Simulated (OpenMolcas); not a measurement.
**Ag⁵⁺ among point charges: CASSCF and CASPT2 levels and susceptibility**

How does a field of 6 point charges split the states of Ag⁵⁺, and what χT follows?

Program: OpenMolcas 26.06. Level of theory: state-averaged CASSCF and CASPT2, spin-orbit coupling by RASSI with atomic mean-field integrals. These are calculated values, not measurements, unless marked.

## 1. What is computed

* Species: Ag⁵⁺ (silver, Z = 47, 42 electrons)
* Basis: ANO-RCC-VDZP [6s5p3d1f], 43 functions
* Scalar Hamiltonian: DKH2, point nucleus
* Inactive shells: 1s 2s 2p 3s 3p 3d 4s 4p
* Active space: 6 electrons in 5 orbitals (4d)
* Some configurations of this space: 4d6
* Orbitals: optimised for each spin and parity, averaged over all roots

Outer shells as boxes (Hund's rule):

4d6
```
4d [↑↓][↑ ][↑ ][↑ ][↑ ]
```

The ion sits among 6 point charges of -1.7 e arranged as a tetragonal octahedron (D4h), 2.2 Å from the ion, with the axial distance 2.332 Å.

The work runs as a chain of OpenMolcas steps in one folder; each step below is one input file. Labels, J, g values, rates, χT and fits are worked out afterwards by a script from the matrices that RASSI stores. The input lists half of the charges; inversion (Group=XYZ) makes the rest.

## 2. One- and two-electron integrals

a.inp reads:

```
&GATEWAY
Coord
1

Ag 0.0 0.0 0.0
Basis=ANO-RCC-VDZP
Group=XYZ
NoMove
AngMom=0.0 0.0 0.0
AMFI
XField
3 Angstrom 0
2.200000 0.000000 0.000000 -1.700000
0.000000 2.200000 0.000000 -1.700000
0.000000 0.000000 2.332000 -1.700000
&SEWARD
```

Run with:

```console
$ OMP_NUM_THREADS=1 MOLCAS_MEM=1689 MOLCAS_PROJECT=a pymolcas a.inp > a.log
```

What it wrote:

```text
Basis set label: AG.ANO-RCC...6S5P3D1F.

      Electronic valence basis set:
      ------------------
      Associated Effective Charge  47.000000 au
      Associated Actual Charge     47.000000 au
      Nuclear Model: Point charge

      Shell  nPrim  nBasis  Cartesian Spherical Contaminant
         s      21       6        X
         p      18       5        X
         d      13       3                 X
         f       6       1                 X
                  Relativistic Douglas-Kroll-Hess integrals:
                    - DKH order of Hamiltonian: 2
                    - DKH order of Properties : 0
                  Atomic mean-field integrals
```

## 3. Reference wave functions, quintets of even parity, 5 roots

a.inp reads:

```
&RASSCF
FileOrb=start.orb
Symmetry=1
Spin=5
nActEl=6 0 0
Inactive=9 9
Ras2=5 0
CIRoot=5 5 1
SDav=5
CIMx=300
Iter=120 100
PrWF=0.3
OrbListing=Nothing
MaxOrb=0
>>> COPY $Project.JobIph JOB001
```

Run with:

```console
$ OMP_NUM_THREADS=1 MOLCAS_MEM=1689 MOLCAS_PROJECT=a pymolcas a.inp > a.log
```

start.orb holds the contracted functions of the basis, ordered by shell, or the orbitals of the step before.

What it wrote (excerpt; [...] marks lines left out):

```text
[...]
      Number of active orbitals                  5
[...]
      Spin quantum number                      2.0
[...]
      Active orbitals                            5   0
[...]
      Number of CSFs                             5
      Number of root(s) required                 5
[...]
      Convergence after  7 iterations
[...]
      Natural orbitals and occupation numbers for root  1
      sym 1:   1.000000   2.000000   1.000000   1.000000   1.000000
      Natural orbitals and occupation numbers for root  2
      sym 1:   1.000000   1.000000   1.000000   2.000000   1.000000
      Natural orbitals and occupation numbers for root  3
      sym 1:   2.000000   1.000000   1.000000   1.000000   1.000000
::    RASSCF root number  1 Total energy:  -5317.50322175
::    RASSCF root number  2 Total energy:  -5317.50322175
::    RASSCF root number  3 Total energy:  -5317.49889035
::    RASSCF root number  4 Total energy:  -5317.49465538
::    RASSCF root number  5 Total energy:  -5317.48703203
```

## 4. Reference wave functions, triplets of even parity, 45 roots

a.inp reads:

```
&RASSCF
FileOrb=start.orb
Symmetry=1
Spin=3
nActEl=6 0 0
Inactive=9 9
Ras2=5 0
CIRoot=45 45 1
SDav=45
CIMx=300
Iter=120 100
PrWF=0.3
OrbListing=Nothing
MaxOrb=0
>>> COPY $Project.JobIph JOB002
```

What it wrote (excerpt; [...] marks lines left out):

```text
[...]
      Number of active orbitals                  5
[...]
      Spin quantum number                      1.0
[...]
      Active orbitals                            5   0
[...]
      Number of CSFs                            45
      Number of root(s) required                45
[...]
      Convergence after  7 iterations
[...]
      Natural orbitals and occupation numbers for root  1
      sym 1:   0.987050   1.711395   1.645516   1.233040   0.422999
      Natural orbitals and occupation numbers for root  2
      sym 1:   0.987050   1.233040   1.645516   1.711395   0.422999
      Natural orbitals and occupation numbers for root  3
      sym 1:   0.420161   1.677980   1.212522   1.677980   1.011356
::    RASSCF root number  1 Total energy:  -5317.40278775
::    RASSCF root number  2 Total energy:  -5317.40278775
::    RASSCF root number  3 Total energy:  -5317.40089050
[...]
::    RASSCF root number 27 Total energy:  -5317.36239869
::    RASSCF root number 28 Total energy:  -5317.36193202
::    RASSCF root number 29 Total energy:  -5317.36145217
::    RASSCF root number 30 Total energy:  -5317.36145217
```

## 5. Reference wave functions, singlets of even parity, 50 roots

a.inp reads:

```
&RASSCF
FileOrb=start.orb
Symmetry=1
Spin=1
nActEl=6 0 0
Inactive=9 9
Ras2=5 0
CIRoot=50 50 1
SDav=50
CIMx=300
Iter=120 100
PrWF=0.3
OrbListing=Nothing
MaxOrb=0
>>> COPY $Project.JobIph JOB003
```

Run with:

```console
$ OMP_NUM_THREADS=1 MOLCAS_MEM=1689 MOLCAS_PROJECT=a pymolcas a.inp > a.log
```

What it wrote (excerpt; [...] marks lines left out):

```text
[...]
      Number of active orbitals                  5
[...]
      Spin quantum number                      0.0
[...]
      Active orbitals                            5   0
[...]
      Number of CSFs                            50
      Number of root(s) required                50
[...]
      Convergence after  7 iterations
[...]
      Natural orbitals and occupation numbers for root  1
      sym 1:   1.840684   1.851808   0.242513   1.851808   0.213187
      Natural orbitals and occupation numbers for root  2
      sym 1:   1.908256   1.033167   0.994165   1.829619   0.234794
      Natural orbitals and occupation numbers for root  3
      sym 1:   1.033167   1.908256   1.829619   0.994165   0.234794
::    RASSCF root number  1 Total energy:  -5317.35799491
::    RASSCF root number  2 Total energy:  -5317.35269382
::    RASSCF root number  3 Total energy:  -5317.35269382
[...]
::    RASSCF root number 27 Total energy:  -5317.29051803
::    RASSCF root number 28 Total energy:  -5317.28663340
::    RASSCF root number 29 Total energy:  -5317.26908094
::    RASSCF root number 30 Total energy:  -5317.26908094
```

## 6. State interaction with spin-orbit coupling

a.inp reads:

```
&RASSI
NrOfJobIphs=3 5 45 50
1 2 3 4 5
1 2 3 4 5 6 7 8 9 10 11 12 13 14 15 16 17 18 19 20 21 22 23 24 25 26 27
28 29 30 31 32 33 34 35 36 37 38 39 40 41 42 43 44 45
1 2 3 4 5 6 7 8 9 10 11 12 13 14 15 16 17 18 19 20 21 22 23 24 25 26 27
28 29 30 31 32 33 34 35 36 37 38 39 40 41 42 43 44 45 46 47 48 49 50
IphNames
JOB001
JOB002
JOB003
EJob
SpinOrbit
DIPRint=1.0
SOCoupling=1000.0
Subsets=2
Property=9
'ANGMOM' 1 'ANGMOM' 2 'ANGMOM' 3 'MLTPL  1' 1 'MLTPL  1' 2 'MLTPL  1' 3
'AMFI' 1 'AMFI' 2 'AMFI' 3
SOProperty=3
'ANGMOM' 1 'ANGMOM' 2 'ANGMOM' 3
```

What it wrote:

```text
SPIN-FREE ENERGIES:
  (Shifted by EMIN (a.u.) =      -5317.5032217490)

 SF State       Relative EMIN(au)   Rel lowest level(eV)    D:o, cm**(-1)      L_eff

     1             0.0000000000        0.0000000000              0.0000         2.0
     2             0.0000000000        0.0000000000              0.0000         2.0
     3             0.0043313986        0.1178633609            950.6321         2.0
     4             0.0085663721        0.2331028593           1880.1014         2.0
     5             0.0161897233        0.4405448144           3553.2336         2.0
     6             0.1004339981        2.7329483151          22042.7147         4.7
     7             0.1004339981        2.7329483151          22042.7147         4.7
     8             0.1023312499        2.7845751654          22459.1133         4.7
     9             0.1048984630        2.8544325922          23022.5515         4.9
    10             0.1052299506        2.8634528314          23095.3046         4.9
    11             0.1052299506        2.8634528314          23095.3046         4.9
    12             0.1088588428        2.9622000182          23891.7544         4.6
    13             0.1098135350        2.9881785173          24101.2851         4.6
    14             0.1098135350        2.9881785173          24101.2851         4.6
    15             0.1122717596        3.0550702140          24640.8030         5.0
    16             0.1124452061        3.0597899342          24678.8702         4.9
    17             0.1200410239        3.2664826668          26345.9595         2.7
    18             0.1200410239        3.2664826668          26345.9595         2.7
    19             0.1212778170        3.3001375208          26617.4042         2.2
    20             0.1231393913        3.3507935382          27025.9725         3.5
    21             0.1248507421        3.3973617677          27401.5706         3.5
    22             0.1248507421        3.3973617677          27401.5706         3.5
    23             0.1273982251        3.4666823092          27960.6785         3.3
    24             0.1273982251        3.4666823092          27960.6785         3.3
    25             0.1281510169        3.4871668185          28125.8972         3.0
    26             0.1287167334        3.5025607496          28250.0576         3.7
    27             0.1313929298        3.5753837640          28837.4148         3.8
    28             0.1313929298        3.5753837640          28837.4148         3.8
    29             0.1314848914        3.5778861646          28857.5981         3.7
    30             0.1353504264        3.6830727302          29705.9849         4.0
    31             0.1369674503        3.7270741927          30060.8807         4.0
    32             0.1408230627        3.8319907511          30907.0898         4.0
    33             0.1412897311        3.8446894457          31009.5116         3.7
    34             0.1417695751        3.8577466659          31114.8252         3.7
    35             0.1417695751        3.8577466659          31114.8252         3.7
    51             0.1452268437        3.9518237384          31873.6080         5.4
    52             0.1505279242        4.0960734857          33037.0607         5.6
    53             0.1505279242        4.0960734857          33037.0607         5.6
    54             0.1514153412        4.1202213333          33231.8262         5.7
    55             0.1561158184        4.2481278340          34263.4617         5.9
Eigenvalues of complex Hamiltonian:
   -----------------------------------
  (Shifted by EMIN (a.u.) =      -5317.5032217490)

 SO State       Relative EMIN(au)   Rel lowest level(eV)    D:o, cm**(-1)     J-value

     1            -0.0124276750        0.0000000000              0.0000         3.5
     2            -0.0119906502        0.0118920518             95.9159         3.2
     3            -0.0119906502        0.0118920518             95.9159         3.2
     4            -0.0112929737        0.0308767951            249.0381         3.4
     5            -0.0110589728        0.0372442843            300.3954         3.9
     6            -0.0109241954        0.0409117657            329.9756         3.4
     7            -0.0109241954        0.0409117657            329.9756         3.4
     8            -0.0063620503        0.1650540572           1331.2508         1.7
     9            -0.0060561084        0.1733791590           1398.3972         1.6
    10            -0.0005923778        0.3220548451           2597.5475         2.8
    11             0.0001247825        0.3415697689           2754.9460         2.6
    12             0.0001247825        0.3415697689           2754.9460         2.6
    13             0.0028851041        0.4166819457           3360.7665         1.6
    14             0.0028851041        0.4166819457           3360.7665         1.6
    15             0.0037587247        0.4404543754           3552.5041         2.2
    16             0.0081048976        0.5587197645           4506.3788         2.0
    17             0.0092604835        0.5901648590           4760.0006         1.3
    18             0.0117531757        0.6579944688           5307.0833         1.7
    19             0.0117531757        0.6579944688           5307.0833         1.7
    20             0.0121277184        0.6681862945           5389.2859         1.8
    21             0.0153942725        0.7570737610           6106.2117         1.7
    22             0.0171136630        0.8038607588           6483.5743         1.4
    23             0.0171136630        0.8038607588           6483.5743         1.4
    24             0.0196002167        0.8715233313           7029.3097         1.2
    25             0.0199060607        0.8798457707           7096.4347         0.9
    26             0.0886446982        2.7503193865          22182.8219         3.4
    27             0.0892295939        2.7662352091          22311.1916         3.1
    28             0.0908959617        2.8115793879          22676.9171         3.7
    29             0.0908959617        2.8115793879          22676.9171         3.7
    30             0.0917668030        2.8352761850          22868.0446         2.2
    31             0.0922863394        2.8494134921          22982.0697         4.4
    32             0.0941818997        2.9009943148          23398.0971         4.6
    33             0.0941818997        2.9009943148          23398.0971         4.6
    34             0.0944301357        2.9077491595          23452.5786         2.2
    35             0.0960998022        2.9531831022          23819.0281         3.4
    36             0.0978179353        2.9999358837          24196.1147         3.9
    37             0.0978179353        2.9999358837          24196.1147         3.9
    38             0.0984255951        3.0164711500          24329.4806         5.1
    39             0.0984343756        3.0167100786          24331.4077         3.9
    40             0.0986487559        3.0225436645          24378.4587         4.5
    41             0.0987369512        3.0249435819          24397.8154         3.9
Weights of the five most important spin-orbit-free states for each spin-orbit state.

 SO State  Total energy (au)           Spin-free states, spin, and weights
 -------------------------------------------------------------------------------------------------------
    1        -0.012428       1 2.0  0.3457    2 2.0  0.3457    3 2.0  0.1728    4 2.0  0.1089   25 1.0  0.0116
    2        -0.011991       2 2.0  0.3449    1 2.0  0.3386    3 2.0  0.1888    4 2.0  0.0860    5 2.0  0.0156
    3        -0.011991       1 2.0  0.3449    2 2.0  0.3386    3 2.0  0.1888    4 2.0  0.0860    5 2.0  0.0156
    4        -0.011293       1 2.0  0.3860    2 2.0  0.3860    4 2.0  0.1331    5 2.0  0.0653   20 1.0  0.0080
    5        -0.011059       4 2.0  0.3232    2 2.0  0.2976    1 2.0  0.2976    3 2.0  0.0514   26 1.0  0.0068
    6        -0.010924       2 2.0  0.3740    1 2.0  0.3575    4 2.0  0.1740    5 2.0  0.0592    3 2.0  0.0064
    7        -0.010924       1 2.0  0.3740    2 2.0  0.3575    4 2.0  0.1740    5 2.0  0.0592    3 2.0  0.0064
    8        -0.006362       3 2.0  0.7194    5 2.0  0.2232    1 2.0  0.0140    2 2.0  0.0140   21 1.0  0.0049
    9        -0.006056       3 2.0  0.6674    5 2.0  0.2667    4 2.0  0.0176    2 2.0  0.0082    1 2.0  0.0082
   10        -0.000592       2 2.0  0.4548    1 2.0  0.4548    5 2.0  0.0726   39 1.0  0.0030   17 1.0  0.0017
   11         0.000125       1 2.0  0.3877    2 2.0  0.3770    3 2.0  0.1274    4 2.0  0.0908   19 1.0  0.0032
   12         0.000125       2 2.0  0.3877    1 2.0  0.3770    3 2.0  0.1274    4 2.0  0.0908   19 1.0  0.0032
```

These steps took 23 s in all on 1 thread of Arm Neoverse V2, shared host.

Spin-free states, with their symmetry labels:

```csv
state,degeneracy,E (cm-1),free-ion L (%)
5E,2,0,D (100)
5B2,1,951,D (100)
5A1,1,1880,D (100)
5B1,1,3553,D (100)
3E,2,22043,H (85)
3A2,1,22459,H (86)
3B2,1,23023,H (90)
3E,2,23095,H (94)
3A2,1,23892,H (75)
3E,2,24101,H (74)
3A1,1,24641,H (99)
3B1,1,24679,H (92)
3E,2,26346,P (62)
3A2,1,26617,P (76)
3B2,1,27026,F (59)
3E,2,27402,F (65)
3E,2,27961,F (54)
3B1,1,28126,F (96)
3A2,1,28250,F (60)
3E,2,28837,G (70)
3B2,1,28858,G (64)
3A1,1,29706,G (99)
3B1,1,30061,G (87)
3A1,1,30907,G (99)
```

With spin-orbit coupling:

```
E (cm-1)  Degeneracy  Label  2S+1               g
     0.0           1     B2     5                
    95.9           2      E     5  0.00 0.00 4.91
   249.0           1     B1     5                
   300.4           1     A1     5                
   330.0           2      E     5  0.00 0.00 1.82
    1331           1     A2     5                
    1398           1     A1     5                
    2598           1     A2     5                
    2755           2      E     5  0.00 0.00 3.47
    3361           2      E     5  0.00 0.00 5.47
    3553           1     B2     5                
    4506           1     B1     5                
    4760           1     B2     5                
    5307           2      E     5  0.00 0.00 3.30
    5389           1     A1     5                
    6106           1     B1     5                
    6484           2      E     5  0.00 0.00 0.54
    7029           1     A2     5                
    7096           1     A1     5                
   22183           1     A1     3                
   22311           1     B1     3                
   22677           2      E     3  0.00 0.00 1.51
   22868           1     B2     3                
   22982           1     A1     3
```

The table of states holds 24 of 76 computed; the rest, higher up, is left out. Principal g values are given for doublets only; a zero marks a field direction without first-order Zeeman splitting.

Powder χT (cm³ K/mol): 0.14 at 2 K, 0.34 at 5 K, 0.68 at 10 K, 1.36 at 20 K, 3.02 at 50 K, 4.19 at 100 K, 4.65 at 150 K, 4.88 at 200 K, 5.01 at 250 K, 5.09 at 300 K.

Orbitals of the lowest block (energies include the constant potential of the surroundings):

```csv
shell,space,energy (hartree),mean occupation,⟨r²⟩ (bohr²)
1s,inactive,-942.4007,2.000,0.00127
2s,inactive,-142.3121,2.000,0.0213
2p,inactive,-127.5361,6.000,0.0169
3s,inactive,-27.8037,2.000,0.154
3p,inactive,-22.8127,6.000,0.155
3d,inactive,-14.9142,10.000,0.141
4s,inactive,-4.5968,2.000,0.939
4p,inactive,-3.0100,6.000,1.07
4d,RAS2,,6.000,1.58
```

(Part 1 of 2 ends here.)
